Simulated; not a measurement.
Program: an electronic-structure code.

Input:

```yaml
crystal:
  lattice:
    - [5.79968, 0.0, 0.0]
    - [-2.89984, 5.02267, 0.0]
    - [0.0, 0.0, 20.093825]
  atoms:
    - { symbol: W, position: [0.0, 0.0, 0.0497665] }
    - { symbol: C, position: [0.3333333, 0.1666667, 0.1203735] }
    - { symbol: W, position: [0.00736419, 0.01919973, 0.18873035] }
    - { symbol: C, position: [0.34836085, 0.20873346, 0.25516179] }
    - { symbol: W, position: [-0.01076805, 0.01117814, 0.33257734] }
    - { symbol: C, position: [0.29949454, 0.19643194, 0.38820085] }
    - { symbol: W, position: [0.0, 0.5, 0.0497665] }
    - { symbol: C, position: [0.3333333, 0.6666667, 0.1203735] }
    - { symbol: W, position: [0.01047883, 0.52590725, 0.18887535] }
    - { symbol: C, position: [0.32522021, 0.69539898, 0.26235451] }
    - { symbol: W, position: [-0.00789394, 0.51338844, 0.33589014] }
    - { symbol: C, position: [0.316158, 0.68833931, 0.39310165] }
    - { symbol: W, position: [0.5, 0.0, 0.0497665] }
    - { symbol: C, position: [0.8333333, 0.1666667, 0.1203735] }
    - { symbol: W, position: [0.49345276, 0.01999776, 0.18879481] }
    - { symbol: C, position: [0.83493893, 0.18345638, 0.26203101] }
    - { symbol: W, position: [0.48386796, 0.0153276, 0.33427334] }
    - { symbol: C, position: [0.81544356, 0.16538317, 0.38920286] }
    - { symbol: W, position: [0.5, 0.5, 0.0497665] }
    - { symbol: C, position: [0.8333333, 0.6666667, 0.1203735] }
    - { symbol: W, position: [0.5010536, 0.5162875, 0.18972143] }
    - { symbol: C, position: [0.83654055, 0.69075232, 0.25547581] }
    - { symbol: W, position: [0.48607458, 0.51243978, 0.33230581] }
    - { symbol: C, position: [0.81206796, 0.67516386, 0.38926794] }
    - { symbol: Hf, position: [0.69133585, 0.43657014, 0.66284826] }
    - { symbol: Cl, position: [0.76531618, 0.28632749, 0.55827693] }
    - { symbol: Cl, position: [1.02804091, 0.86820046, 0.67149612] }
    - { symbol: Cl, position: [0.3296983, 0.52154858, 0.66913334] }
    - { symbol: Cl, position: [0.574111, 0.2062157, 0.76860919] }
basis:
  ecutwfc: 420.0
kpoints:
  mp_grid: { grid: [2, 2, 1] }
hamiltonian:
  xc: pbe
  pseudopotentials: { kind: paw, paw: { folder: soft_1 } }
scf:
  occupations: { method: fermi_dirac, width: 0.15 }
  lower_state_search: "off"
  max_iter: 54
md:
  timestep: -0.5
  n_steps: 25
  ensemble: nve
  temperature: 1400.0
  initial_velocities: maxwell_boltzmann
  seed: 177082
  constraints: [{ sites: [0, 1, 6, 7, 12, 13, 18, 19] }]
```

Launched with:

```bash
$ dft run input.yaml --threads 2 --pin off --max-ram 5120MiB --backend cpu --events-out ev --progress --plain --runs-dir out
```

What does the program answer?

The program refused the input.

```
Error: invalid value for `md.timestep`: must be finite and > 0; got -0.5 fs
```

Timing: the PBE dynamics run behind this (29 atoms in its input) lasted 0.02 s of wall time on 2 threads of Arm Neoverse V2. The host was shared, so the time is rough. The program was a development build.
